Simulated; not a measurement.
**GeCF (doublet): one geometry, many settings**

Aim: run GeCF (doublet) at one geometry under a spread of methods and options, and see what each costs and gives.

Program: an electronic-structure code, Gaussian basis. Level of theory: the settings change from run to run. These are calculated values, not measurements.

33 further runs of the same task are left out: 10 for a known fault of the program, 8 that didn't finish, 15 set aside as unsound or not needed.

**1. The system**

The geometry is a PBE0/def2-TZVP stationary point (not a proven minimum) of the parent state, kept for this charge and spin. No spin-orbit coupling is included. The filled d shell of Ge may be among the frozen orbitals whatever the setting's name suggests; the logs give the count.

3 atoms, charge 0, spin multiplicity 2.

Atoms are counted from 1 here; the program's logs count them from 0.

Bond lengths: C1–Ge2 1.970 Å, Ge2–F3 1.753 Å. Angles: C1–Ge2–F3 100.8°.

Geometry (Å):

| atom | x (Å) | y (Å) | z (Å) |
| --- | --- | --- | --- |
| C1 | 0.0000 | -1.0038 | 1.5291 |
| Ge2 | 0.0000 | 0.3452 | 0.0936 |
| F3 | 0.0000 | -0.6852 | -1.3247 |

**2. NEVPT2(3,2)/cc-pVDZ**

in.yaml reads:

```yaml
crystal:
  periodic: [false, false, false]
  atoms:
    - {symbol: C, position_ang: [0.000000, -1.003813, 1.529108]}
    - {symbol: Ge, position_ang: [0.000000, 0.345191, 0.093628]}
    - {symbol: F, position_ang: [0.000000, -0.685225, -1.324681]}
basis:
  gaussian: {orbitals: cc-pVDZ}
magnetization: {spin_polarized: false, initial_magnetization: 1}
correlation: {method: sc_nevpt2, electrons: outside_noble_gas, active_space: {window: {electrons: 3, orbitals: 2}}}
```

Command:

```bash
$ dft run in.yaml --threads 1 --pin off --events-out ev --progress --plain --max-ram 2393MiB
```

Standard output:

```text
Functional definition: HF
  name "HF"
  cite "Fock, Z. Phys. 61, 126 (1930) doi:10.1007/BF01340294"
  parent pbe
  exchange = exact_x
  correlation = 0
592 factors; integrals over basis functions are off by at most 7.1e-4 eV
mean field evaluation 1: about -60201.8715 eV, gradient 2.7e1 eV
mean field evaluation 2: about -60201.9047 eV, gradient 2.7e1 eV
mean field evaluation 4: about -60203.8171 eV, gradient 2.4e0 eV
mean field evaluation 8: about -60204.0062 eV, gradient 9.0e-1 eV
mean field evaluation 16: about -60204.0481 eV, gradient 2.1e-4 eV
mean field evaluation 32: about -60204.0481 eV, gradient 3.1e-5 eV
mean field evaluation 64: about -60204.0468 eV, gradient 7.2e-2 eV
mean field evaluation 96: about -60202.4119 eV, gradient 1.4e1 eV
mean field evaluation 128: about -60204.6665 eV, gradient 1.3e0 eV
mean field evaluation 160: about -60204.0481 eV, gradient 2.2e-4 eV
mean field evaluation 192: about -60204.7291 eV, gradient 1.1e-1 eV
mean field evaluation 224: about -60204.0481 eV, gradient 3.9e-6 eV
mean field -60204.73016939 eV, -2212.4830254932 hartree, gradient 9.3e-7 eV, S^2 0.750000; 14 other end points of the search recorded, 0 dependent functions left out
reference -60204.73016939 eV, -2212.4830254932 hartree; 24, 23 occupied and 31, 32 virtual orbitals, 592 factors
state -60204.73016939 eV, -2212.4830254932 hartree
state -60204.73016939 eV, -2212.4830254932 hartree; corrected -60213.71162412 eV, -2212.8130878667 hartree
WARN: 1 active orbitals are nearly empty or full. The corrections depend on them more than the energy does, and are more stable in an active space without them
Total energy: -60213.71162412 eV, -2212.8130878667 hartree
```

Wall time 7.5 s (1 thread of AMD EPYC 9R14, shared host).

From the report: 1 determinant; active occupations 2.00, 1.00. The report marks this result as in doubt.

**3. HF/cc-pVDZ**

in.yaml reads:

```yaml
crystal:
  periodic: [false, false, false]
  atoms:
    - {symbol: C, position_ang: [0.000000, -1.003813, 1.529108]}
    - {symbol: Ge, position_ang: [0.000000, 0.345191, 0.093628]}
    - {symbol: F, position_ang: [0.000000, -0.685225, -1.324681]}
basis:
  gaussian: {orbitals: cc-pVDZ, fitting: {mean_field: def2-universal-jkfit}}
magnetization: {spin_polarized: false, initial_magnetization: 1}
hamiltonian: {xc: hf}
scf: {lower_state_search: off}
output: {forces: true, orbitals: {seedname: orbitals}}
```

Launched as before.

Standard output:

```text
Functional definition: HF
  name "HF"
  cite "Fock, Z. Phys. 61, 126 (1930) doi:10.1007/BF01340294"
  parent pbe
  exchange = exact_x
  correlation = 0
these checks for a lower state are left out or cut short: stability, starts, cluster_reference, orbital_swaps, neighbouring_geometries, increment
418 factors; integrals over basis functions are off by at most 1.8e-1 eV
mean field evaluation 1: about -60201.9074 eV, gradient 2.7e1 eV
mean field evaluation 2: about -60203.0927 eV, gradient 2.0e1 eV
mean field evaluation 4: about -60203.9435 eV, gradient 1.4e0 eV
mean field evaluation 8: about -60204.0455 eV, gradient 5.8e-2 eV
mean field -60204.04552521 eV, -2212.4578652838 hartree, gradient 7.2e-7 eV, S^2 0.750000; 0 other end points of the search recorded, 0 dependent functions left out
the calculation of the forces begins
reference -60204.04552521 eV, -2212.4578652838 hartree; 24, 23 occupied and 31, 32 virtual orbitals, 418 factors
Total energy: -60204.04552521 eV, -2212.4578652838 hartree
Atom 0 at     0.000000    -1.003813     1.529108 Å, force     0.000000     0.416253    -0.626486 eV/Å
Atom 1 at     0.000000     0.345191     0.093628 Å, force    -0.000000    -0.340029     0.491104 eV/Å
Atom 2 at     0.000000    -0.685225    -1.324681 Å, force     0.000000    -0.076224     0.135382 eV/Å
Dipole moment:    -0.000000     0.383942     0.167853 e Å
Checks for a lower state left out: stability, starts, cluster_reference, orbital_swaps, neighbouring_geometries, increment
```

Run time: 0.36 s. Hardware: 1 thread of AMD EPYC 9R14, shared host.

**4. CASSCF(3,9)/cc-pVDZ**

in.yaml reads:

```yaml
crystal:
  periodic: [false, false, false]
  atoms:
    - {symbol: C, position_ang: [0.000000, -1.003813, 1.529108]}
    - {symbol: Ge, position_ang: [0.000000, 0.345191, 0.093628]}
    - {symbol: F, position_ang: [0.000000, -0.685225, -1.324681]}
basis:
  gaussian: {orbitals: cc-pVDZ}
magnetization: {spin_polarized: false, initial_magnetization: 1}
correlation: {active_space: {window: {electrons: 3, orbitals: 9}}}
```

The command is unchanged.

Standard output:

```text
Functional definition: HF
  name "HF"
  cite "Fock, Z. Phys. 61, 126 (1930) doi:10.1007/BF01340294"
  parent pbe
  exchange = exact_x
  correlation = 0
592 factors; integrals over basis functions are off by at most 7.1e-4 eV
mean field evaluation 1: about -60201.8715 eV, gradient 2.7e1 eV
mean field evaluation 2: about -60201.9047 eV, gradient 2.7e1 eV
mean field evaluation 4: about -60203.8171 eV, gradient 2.4e0 eV
mean field evaluation 8: about -60204.0062 eV, gradient 9.0e-1 eV
mean field evaluation 16: about -60204.0481 eV, gradient 2.1e-4 eV
mean field evaluation 32: about -60204.0481 eV, gradient 3.1e-5 eV
mean field evaluation 64: about -60204.0468 eV, gradient 7.2e-2 eV
mean field evaluation 96: about -60202.4119 eV, gradient 1.4e1 eV
mean field evaluation 128: about -60204.6665 eV, gradient 1.3e0 eV
mean field evaluation 160: about -60204.0481 eV, gradient 2.2e-4 eV
mean field evaluation 192: about -60204.7291 eV, gradient 1.1e-1 eV
mean field evaluation 224: about -60204.0481 eV, gradient 3.9e-6 eV
mean field -60204.73016939 eV, -2212.4830254932 hartree, gradient 1.5e-6 eV, S^2 0.750000; 14 other end points of the search recorded, 0 dependent functions left out
reference -60204.73016939 eV, -2212.4830254932 hartree; 24, 23 occupied and 31, 32 virtual orbitals, 592 factors
state -60206.21574453 eV, -2212.5376193728 hartree
the orbitals are reached from a further start. From the first start the search ends at -60205.41165036 eV, -2212.5080694570 hartree
Total energy: -60206.21574453 eV, -2212.5376193728 hartree
```

It took 12 s on 1 thread of AMD EPYC 9R14, shared host.

From the report: 324 determinants; active occupations 1.92, 0.99, 0.06, 0.01, 0.01, 0.01, 0.00, 0.00, 0.00.

**5. CCSD(T) on ROHF/cc-pVDZ**

Edit in.yaml of step 4 so:

```diff
@@ -9,2 +9,4 @@
 magnetization: {spin_polarized: false, initial_magnetization: 1}
-correlation: {active_space: {window: {electrons: 3, orbitals: 9}}}
+correlation: {method: ccsd_t, electrons: outside_noble_gas}
+scf: {lower_state_search: off}
+output: {forces: true}
```

The command is unchanged.

Standard output:

```text
Functional definition: HF
  name "HF"
  cite "Fock, Z. Phys. 61, 126 (1930) doi:10.1007/BF01340294"
  parent pbe
  exchange = exact_x
  correlation = 0
these checks for a lower state are left out or cut short: starts, cluster_reference, orbital_swaps, neighbouring_geometries, increment
592 factors; integrals over basis functions are off by at most 7.1e-4 eV
mean field evaluation 1: about -60201.8715 eV, gradient 2.7e1 eV
mean field evaluation 2: about -60201.9047 eV, gradient 2.7e1 eV
mean field evaluation 4: about -60203.8171 eV, gradient 2.4e0 eV
mean field evaluation 8: about -60204.0062 eV, gradient 9.0e-1 eV
mean field evaluation 16: about -60204.0481 eV, gradient 2.1e-4 eV
mean field evaluation 32: about -60204.0481 eV, gradient 3.1e-5 eV
mean field -60204.73016939 eV, -2212.4830254932 hartree, gradient 9.3e-7 eV, S^2 0.750000; 1 other end points of the search recorded, 0 dependent functions left out
16 core orbitals not correlated: weight in the atoms' cores, before any rotation towards them, 0.953 or more for the frozen orbitals, at most 0.052 for the correlated occupied ones
reference -60204.73016939 eV, -2212.4830254932 hartree; 8, 7 occupied and 31, 32 virtual orbitals, 592 factors
second order -9.02296982 eV of doubles, -0.05324493 eV of singles
cycle   1  -9.51871513 eV  change   -4.4e-1 eV  update   1.1e-1
cycle   2  -9.86771629 eV  change   -3.5e-1 eV  update   4.4e-2
cycle   3  -10.02830564 eV  change   -1.6e-1 eV  update   3.1e-2
cycle   4  -10.03835551 eV  change   -1.0e-2 eV  update   1.4e-2
cycle   5  -10.04101904 eV  change   -2.7e-3 eV  update   9.9e-3
cycle   6  -10.04792118 eV  change   -6.9e-3 eV  update   7.5e-3
cycle   7  -10.05102942 eV  change   -3.1e-3 eV  update   5.9e-3
cycle   8  -10.05215503 eV  change   -1.1e-3 eV  update   5.1e-3
cycle   9  -10.05427279 eV  change   -2.1e-3 eV  update   4.5e-3
cycle  10  -10.05479046 eV  change   -5.2e-4 eV  update   4.1e-3
cycle  11  -10.05528399 eV  change   -4.9e-4 eV  update   4.0e-3
cycle  12  -10.05379183 eV  change    1.5e-3 eV  update   4.0e-3
cycle  13  -10.05395504 eV  change   -1.6e-4 eV  update   3.9e-3
cycle  14  -10.05334074 eV  change    6.1e-4 eV  update   3.1e-3
cycle  15  -10.05486512 eV  change   -1.5e-3 eV  update   2.0e-3
cycle  16  -10.05517472 eV  change   -3.1e-4 eV  update   1.2e-3
cycle  17  -10.05467277 eV  change    5.0e-4 eV  update   6.7e-4
cycle  18  -10.05472132 eV  change   -4.9e-5 eV  update   4.0e-4
cycle  19  -10.05465452 eV  change    6.7e-5 eV  update   2.8e-4
cycle  20  -10.05456375 eV  change    9.1e-5 eV  update   2.0e-4
cycle  21  -10.05456920 eV  change   -5.5e-6 eV  update   1.5e-4
cycle  22  -10.05452606 eV  change    4.3e-5 eV  update   1.1e-4
cycle  23  -10.05448539 eV  change    4.1e-5 eV  update   8.8e-5
cycle  24  -10.05447662 eV  change    8.8e-6 eV  update   7.1e-5
cycle  25  -10.05446912 eV  change    7.5e-6 eV  update   6.3e-5
cycle  26  -10.05447115 eV  change   -2.0e-6 eV  update   6.2e-5
cycle  27  -10.05446748 eV  change    3.7e-6 eV  update   6.2e-5
cycle  28  -10.05446993 eV  change   -2.4e-6 eV  update   6.2e-5
cycle  29  -10.05446024 eV  change    9.7e-6 eV  update   5.7e-5
cycle  30  -10.05444939 eV  change    1.1e-5 eV  update   4.5e-5
cycle  31  -10.05445560 eV  change   -6.2e-6 eV  update   3.3e-5
cycle  32  -10.05444638 eV  change    9.2e-6 eV  update   2.5e-5
cycle  33  -10.05444031 eV  change    6.1e-6 eV  update   2.1e-5
cycle  34  -10.05443735 eV  change    3.0e-6 eV  update   1.6e-5
cycle  35  -10.05442988 eV  change    7.5e-6 eV  update   1.2e-5
cycle  36  -10.05442841 eV  change    1.5e-6 eV  update   9.2e-6
cycle  37  -10.05442720 eV  change    1.2e-6 eV  update   6.4e-6
cycle  38  -10.05442543 eV  change    1.8e-6 eV  update   4.1e-6
cycle  39  -10.05442555 eV  change   -1.2e-7 eV  update   3.2e-6
cycle  40  -10.05442533 eV  change    2.2e-7 eV  update   2.6e-6
cycle  41  -10.05442500 eV  change    3.3e-7 eV  update   2.5e-6
cycle  42  -10.05442521 eV  change   -2.1e-7 eV  update   2.4e-6
cycle  43  -10.05442517 eV  change    4.6e-8 eV  update   2.4e-6
cycle  44  -10.05442510 eV  change    6.2e-8 eV  update   2.4e-6
cycle  45  -10.05442493 eV  change    1.7e-7 eV  update   2.4e-6
cycle  46  -10.05442479 eV  change    1.5e-7 eV  update   2.4e-6
cycle  47  -10.05442457 eV  change    2.1e-7 eV  update   2.3e-6
cycle  48  -10.05442437 eV  change    2.1e-7 eV  update   2.2e-6
cycle  49  -10.05442468 eV  change   -3.1e-7 eV  update   2.0e-6
cycle  50  -10.05442551 eV  change   -8.3e-7 eV  update   1.5e-6
cycle  51  -10.05442592 eV  change   -4.2e-7 eV  update   8.7e-7
cycle  52  -10.05442600 eV  change   -7.4e-8 eV  update   4.3e-7
cycle  53  -10.05442593 eV  change    6.3e-8 eV  update   2.3e-7
perturbative correction -0.27434810 eV, -0.0100821068 hartree
the calculation of the forces begins
Total energy: -60215.05894343 eV, -2212.8626009380 hartree
Atom 0 at     0.000000    -1.003813     1.529108 Å, force    -0.000000    -0.447519     0.638717 eV/Å
Atom 1 at     0.000000     0.345191     0.093628 Å, force    -0.000000     0.788164     0.042917 eV/Å
Atom 2 at     0.000000    -0.685225    -1.324681 Å, force    -0.000000    -0.340645    -0.681634 eV/Å
Dipole moment:     0.000000     0.307689     0.016742 e Å
Checks for a lower state left out: starts, cluster_reference, orbital_swaps, neighbouring_geometries, increment
```

It took 8.5 s on 1 thread of AMD EPYC 9R14, shared host.

From the report: correlation -10.3288 eV; T1 0.036; largest double amplitude 0.10.

(Continued in part 2 of 2.)
